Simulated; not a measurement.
# Ta3N: an axial (c/a) deformation path, part 2 of 2

This session takes Ta3N and sets out to look for other minima along an axial (c/a) path.

DFT PBEsol, scalar-relativistic, plane waves, PAW. The steps go on from the part before.

## Step 10: At ρ = 0.960

Input file input.yaml:

```yaml
crystal:
  lattice:
    - [3.0416125071, 0.0, 0.0]
    - [-1.5208062536, 2.6341136996, 0.0]
    - [0.0, 0.0, 7.2499118714]
  atoms:
    - { symbol: Ta, position: [0.0, 0.0, 0.5] }
    - { symbol: Ta, position: [0.3333333333, 0.6666666667, 0.172585986] }
    - { symbol: Ta, position: [0.6666666667, 0.3333333333, 0.827414014] }
    - { symbol: "N", position: [0.0, 0.0, 0.0] }
basis:
  ecutwfc: 420
kpoints:
  mp_grid: { grid: [24, 24, 8] }
hamiltonian:
  xc: pbesol
scf:
  occupations: { method: gaussian, width: 0.15 }
output:
  forces: true
  stress: true
  eigenvalues: true
```

Run with:

```bash
$ dft run input.yaml --threads 1 --pin off --max-ram 2560MiB --backend cpu --events-out ev --progress --plain --runs-dir out
```

Standard output, shortened:

```text
[...]
SCF converged after 7 iterations
Free energy (F): -29800.153295 eV
[...]
E sigma→0 (E₀):  -29800.138929 eV
Entropy (-TS):   -0.028731 eV (-7.183 meV/atom)
Fermi energy:    19.375419 eV
[...]
--- Forces (eV/Å), atoms counted from 1 ---
  atom   1  Ta     0.00000000     0.00000000     0.00000000
  atom   2  Ta    -0.00000000     0.00000000    -0.25420113
  atom   3  Ta     0.00000000    -0.00000000     0.25420113
  atom   4  N      0.00000000    -0.00000000     0.00000000
[...]
--- Stress (GPa, compression-positive) ---
       -1.650833      -0.000000      -0.000000
       -0.000000      -1.650833       0.000000
       -0.000000       0.000000       3.771758
  P = ⅓ Tr σ = 0.1567 GPa (1.567 kbar)
--- Band table (eV; the first three rows and the last of 449) ---
  k-point 0: bands = ["-48.8077", "-48.7679", "-48.1928", "-15.7380", "-15.3829", "-15.0714", "-15.0714", "-15.0277", "-15.0277", "-14.5003", "-14.3741", "-14.3741", "2.1740", "10.6720", "12.6275", "13.4717", "13.4717", "15.9859", "18.2244", "18.6417", "18.6417", "19.3638", "19.4851", [...]
[...]
```

Run time: 27 s. Hardware: 1 thread of Arm Neoverse V2, shared host; peak memory 0.71 GiB.

## Step 11: Point ρ = 1.050

Edit input.yaml of step 10 so:

```diff
@@ -2,5 +2,5 @@
   lattice:
-    - [3.0416125071, 0.0, 0.0]
-    - [-1.5208062536, 2.6341136996, 0.0]
-    - [0.0, 0.0, 7.2499118714]
+    - [2.9521008966, 0.0, 0.0]
+    - [-1.4760504483, 2.556594371, 0.0]
+    - [0.0, 0.0, 7.6962311828]
   atoms:
```

Run with:

```bash
$ dft run input.yaml --threads 1 --pin off --max-ram 2560MiB --backend cpu --events-out ev --progress --plain --runs-dir out
```

Standard output, shortened:

```text
[...]
SCF converged after 7 iterations
Free energy (F): -29800.142052 eV
[...]
E sigma→0 (E₀):  -29800.122569 eV
Entropy (-TS):   -0.038965 eV (-9.741 meV/atom)
Fermi energy:    19.275884 eV
[...]
--- Forces (eV/Å), atoms counted from 1 ---
  atom   1  Ta     0.00000000    -0.00000000     0.00000000
  atom   2  Ta     0.00000000     0.00000000     0.36109606
  atom   3  Ta    -0.00000000    -0.00000000    -0.36109606
  atom   4  N      0.00000000    -0.00000000     0.00000000
[...]
--- Stress (GPa, compression-positive) ---
        2.353720       0.000000       0.000000
        0.000000       2.353720       0.000000
        0.000000       0.000000      -4.585340
  P = ⅓ Tr σ = 0.0407 GPa (0.407 kbar)
--- Band table (eV; the first three rows and the last of 449) ---
  k-point 0: bands = ["-48.8186", "-48.7921", "-48.2506", "-15.7405", "-15.4085", "-14.9544", "-14.9544", "-14.9292", "-14.9292", "-14.6258", "-14.3225", "-14.3225", "2.1111", "10.5574", "12.4607", "14.0019", "14.0019", "15.4861", "17.7008", "18.5349", "18.9864", "18.9864", "19.8128", [...]
[...]
```

Wall time 27 s (1 thread of Arm Neoverse V2, shared host); peak memory 0.71 GiB.

## Step 12: Point ρ = 0.800

Edit input.yaml of step 11 so:

```diff
@@ -2,5 +2,5 @@
   lattice:
-    - [2.9521008966, 0.0, 0.0]
-    - [-1.4760504483, 2.556594371, 0.0]
-    - [0.0, 0.0, 7.6962311828]
+    - [3.2321955948, 0.0, 0.0]
+    - [-1.6160977974, 2.7991634951, 0.0]
+    - [0.0, 0.0, 6.4201508133]
   atoms:
@@ -22 +22,5 @@
   eigenvalues: true
+  write_density: true
+  write_potential: true
+  elf: true
+  volumetric_format: npy
```

Run with:

```bash
$ dft run input.yaml --threads 1 --pin off --max-ram 2560MiB --backend cpu --events-out ev --progress --plain --runs-dir out
```

Standard output, shortened:

```text
Warning: RAYON_NUM_THREADS=1 ignored (pool sized by the plan → 1); use --threads N
[...]
[... 4 set-up lines as earlier in the session ...]
[...]
Crystal: 4 atoms, lattice volume = 58.086 Å³
Basis set: ecut = 420 eV, 1137 PW (Γ), exchange–correlation on 48×48×90 points (8 copies of the dense FFT grid, shifted against one another)
Bands: 27, of which v1, the nominal top of the filled ones, is band 22 counted from 1 (21 counted from 0)
[... 2 set-up lines as earlier in the session ...]
k-points: 449 of 4608
[...]
SCF iter   1: F=—  HF=-29799.411272 eV  |F-HF|=—  |Δ(HF+E_count)|=         —  Δρ=9.79e-3  dr2=1.06e-1  ethr=1.77e-3  ⟨swp⟩=4.9  Hψ=50636  notcnv=0
[...]
SCF iter   7: F=-29799.394101 eV  HF=-29799.394101 eV  |F-HF|=5.19e-9  |Δ(HF+E_count)|=   1.41e-7  Δρ=4.84e-6  dr2=1.38e-8  ethr=2.27e-10  ⟨swp⟩=11.4  Hψ=83081  notcnv=0
[...]
SCF converged after 7 iterations
Free energy (F): -29799.394101 eV
[...]
E sigma→0 (E₀):  -29799.380870 eV
Entropy (-TS):   -0.026464 eV (-6.616 meV/atom)
Fermi energy:    19.169102 eV
[...]
--- Forces (eV/Å), atoms counted from 1 ---
  atom   1  Ta     0.00000000     0.00000000     0.00000000
  atom   2  Ta     0.00000000     0.00000000    -0.83511164
  atom   3  Ta    -0.00000000    -0.00000000     0.83511164
  atom   4  N      0.00000000    -0.00000000    -0.00000000
[...]
--- Stress (GPa, compression-positive) ---
       -6.399873       0.000000      -0.000000
        0.000000      -6.399873      -0.000000
       -0.000000      -0.000000      18.691665
  P = ⅓ Tr σ = 1.9640 GPa (19.640 kbar)
--- Band table (eV; the first three rows and the last of 449) ---
[... band rows left out ...]
[...]
```

Wall time 37 s (1 thread of Arm Neoverse V2, shared host); peak memory 0.7 GiB.

Density in a lattice plane of the grid's cell (edges 3.23 and 6.42 Å, at 0.000 of the third edge), which holds Ta and N.

Values in e/Å³, 12 rows by 6 columns:
```
1.98 0.97 0.41 0.44 0.41 0.97
0.37 0.31 0.42 0.77 0.42 0.31
0.23 0.25 0.33 0.43 0.33 0.25
0.47 0.37 0.28 0.25 0.28 0.37
3.81 2.06 0.34 0.22 0.34 2.06
3.31 3.74 0.45 0.21 0.45 3.74
3.81 2.06 0.34 0.22 0.34 2.06
0.47 0.37 0.28 0.25 0.28 0.37
0.23 0.25 0.33 0.43 0.33 0.25
0.37 0.31 0.42 0.77 0.42 0.31
1.98 0.97 0.41 0.44 0.41 0.97
3.51 2.04 0.44 0.30 0.44 2.04
```
Columns run along the first of these edges and rows up along the second, over one cell in 6 and 12 even steps from the bottom left corner. Atoms in the plane (fractional): Ta at (0.00, 0.50), N at (0.00, 0.00).

ELF in the same plane.

Ten even steps from '0' (0.01) to '9' (0.79):
```
589732223798
998422322489
654113431245
332212321223
334322212343
234442224443
333345554333
886334543368
479523432597
048622322684
479523432597
886334543368
333345554333
234442224443
334321222343
332212321223
654213431145
998422322489
589732223798
049953235994
```
Columns run along the first of these edges and rows up along the second, over one cell in 12 and 20 even steps from the bottom left corner. Atoms in the plane (fractional): Ta at (0.00, 0.50), N at (0.00, 0.00).

Both are smooth fields of the valence electrons: close to the nuclei they are not physical.

Maxima of ELF outside the ion cores: 0.80 in the shell around N, 0.6 Å from N; 0.62 beside Ta, off the lines to its neighbours, 1.6 Å from Ta; 0.54 between the atoms, 1.9 Å from Ta.

## Step 13: At ρ = 1.300

Edit input.yaml of step 12 so:

```diff
@@ -2,5 +2,5 @@
   lattice:
-    - [3.2321955948, 0.0, 0.0]
-    - [-1.6160977974, 2.7991634951, 0.0]
-    - [0.0, 0.0, 6.4201508133]
+    - [2.7492433227, 0.0, 0.0]
+    - [-1.3746216614, 2.3809145587, 0.0]
+    - [0.0, 0.0, 8.8738920292]
   atoms:
@@ -22,5 +22 @@
   eigenvalues: true
-  write_density: true
-  write_potential: true
-  elf: true
-  volumetric_format: npy
```

Run with:

```bash
$ dft run input.yaml --threads 1 --pin off --max-ram 2560MiB --backend cpu --events-out ev --progress --plain --runs-dir out
```

Standard output, shortened:

```text
[...]
SCF converged after 7 iterations
Free energy (F): -29798.521007 eV
[...]
E sigma→0 (E₀):  -29798.501426 eV
Entropy (-TS):   -0.039162 eV (-9.790 meV/atom)
Fermi energy:    18.903459 eV
[...]
--- Forces (eV/Å), atoms counted from 1 ---
  atom   1  Ta     0.00000000     0.00000000     0.00000000
  atom   2  Ta     0.00000000     0.00000000    -0.29945648
  atom   3  Ta    -0.00000000    -0.00000000     0.29945648
  atom   4  N     -0.00000000     0.00000000     0.00000000
[...]
--- Stress (GPa, compression-positive) ---
       27.914890       0.000000      -0.000000
        0.000000      27.914890      -0.000000
       -0.000000       0.000000     -34.065452
  P = ⅓ Tr σ = 7.2548 GPa (72.548 kbar)
--- Band table (eV; the first three rows and the last of 449) ---
  k-point 0: bands = ["-48.8379", "-48.8300", "-48.5005", "-15.7167", "-15.5207", "-15.0599", "-14.5620", "-14.5620", "-14.5576", "-14.5576", "-14.1911", "-14.1911", "2.4123", "10.5563", "11.9268", "14.1202", "16.0768", "16.0768", "16.7302", "16.7724", "18.3585", "19.3131", "19.3131", [...]
[...]
```

It took 25 s on 1 thread of Arm Neoverse V2, shared host; peak memory 0.71 GiB.

## Step 14: Changing settings: ecutwfc 550 eV

Edit input.yaml of step 13 so:

```diff
@@ -11,3 +11,3 @@
 basis:
-  ecutwfc: 420
+  ecutwfc: "550 eV"
 kpoints:
@@ -20,3 +20,3 @@
   forces: true
+  eigenvalues: true
   stress: true
-  eigenvalues: true
```

Run with:

```bash
$ dft run input.yaml --threads 1 --pin off --max-ram 2560MiB --backend cpu --events-out ev --progress --plain --runs-dir out
```

Standard output, shortened:

```text
Warning: RAYON_NUM_THREADS=1 ignored (pool sized by the plan → 1); use --threads N
[...]
[... 4 set-up lines as earlier in the session ...]
[...]
Crystal: 4 atoms, lattice volume = 58.086 Å³
Basis set: ecut = 550 eV, 1677 PW (Γ), exchange–correlation on 48×48×144 points (8 copies of the dense FFT grid, shifted against one another)
Bands: 27, of which v1, the nominal top of the filled ones, is band 22 counted from 1 (21 counted from 0)
[... 2 set-up lines as earlier in the session ...]
k-points: 449 of 4608
[...]
SCF iter   1: F=—  HF=-29798.541793 eV  |F-HF|=—  |Δ(HF+E_count)|=         —  Δρ=1.13e-2  dr2=8.32e-2  ethr=1.77e-3  ⟨swp⟩=5.0  Hψ=51060  notcnv=0
[...]
SCF iter   7: F=-29798.527633 eV  HF=-29798.527633 eV  |F-HF|=7.30e-9  |Δ(HF+E_count)|=   1.22e-7  Δρ=6.94e-6  dr2=1.76e-8  ethr=2.27e-10  ⟨swp⟩=7.2  Hψ=54872  notcnv=0
[...]
SCF converged after 7 iterations
Free energy (F): -29798.527633 eV
[...]
E sigma→0 (E₀):  -29798.508052 eV
Entropy (-TS):   -0.039162 eV (-9.790 meV/atom)
Fermi energy:    18.903372 eV
[...]
--- Forces (eV/Å), atoms counted from 1 ---
  atom   1  Ta     0.00000000    -0.00000000     0.00000000
  atom   2  Ta     0.00000000     0.00000000    -0.29979938
  atom   3  Ta    -0.00000000    -0.00000000     0.29979938
  atom   4  N     -0.00000000     0.00000000     0.00000000
[...]
--- Stress (GPa, compression-positive) ---
       27.905475       0.000000      -0.000000
        0.000000      27.905475       0.000000
       -0.000000       0.000000     -34.070638
  P = ⅓ Tr σ = 7.2468 GPa (72.468 kbar)
--- Band table (eV; the first three rows and the last of 449) ---
[... band rows left out ...]
[...]
```

It took 36 s on 1 thread of Arm Neoverse V2, shared host; peak memory 0.91 GiB.

| run | ending | energy change | pressure (GPa) | gap (eV) | force (eV/Å) | cycles | time |
| --- | --- | --- | --- | --- | --- | --- | --- |
| step 13 | converged | 0 | 7.3 | 0.00 | 0.30 | 7 | 25 s |
| variant | converged | -1.7 meV/atom | 7.2 | 0.00 | 0.30 | 7 | 36 s |

Changing the cutoff moves the energy by -1.7 meV/atom. More plane waves (550 against 420 eV) lower the energy, so the reference carries about that much basis error. Cost: 36 s against 25 s.

## Step 15: The scan collected

Collected from the runs (energy zero: the undisturbed cell):

| ρ | ΔE (meV/atom) | pressure (GPa) | space group |
| --- | --- | --- | --- |
| 0.800 | 196.4 | 2.0 | P-3m1 |
| 0.850 | 110.2 | 1.2 | P-3m1 |
| 0.920 | 28.8 | 0.4 | P-3m1 |
| 0.960 | 6.6 | 0.2 | P-3m1 |
| 1.000 | 0.0 | 0.0 | P-3m1 |
| 1.050 | 9.4 | 0.0 | P-3m1 |
| 1.100 | 40.7 | 0.6 | P-3m1 |
| 1.200 | 176.7 | 3.0 | P-3m1 |
| 1.300 | 414.7 | 7.3 | P-3m1 |

## Step 16: Outcome

What follows sums up all 2 parts.

```
                                                 quantity                        value
                                            highest point  414.7 meV/atom at ρ = 1.300
step 5, run with mp_grid.grid [0, 24, 8] (against step 4)                      refused
       step 14, run with ecutwfc 550 eV (against step 13)                -1.7 meV/atom
```

**Reading.** No sampled point lies below the undisturbed cell. No further minimum shows among the sampled points. The runs treat Ta without spin-orbit coupling.
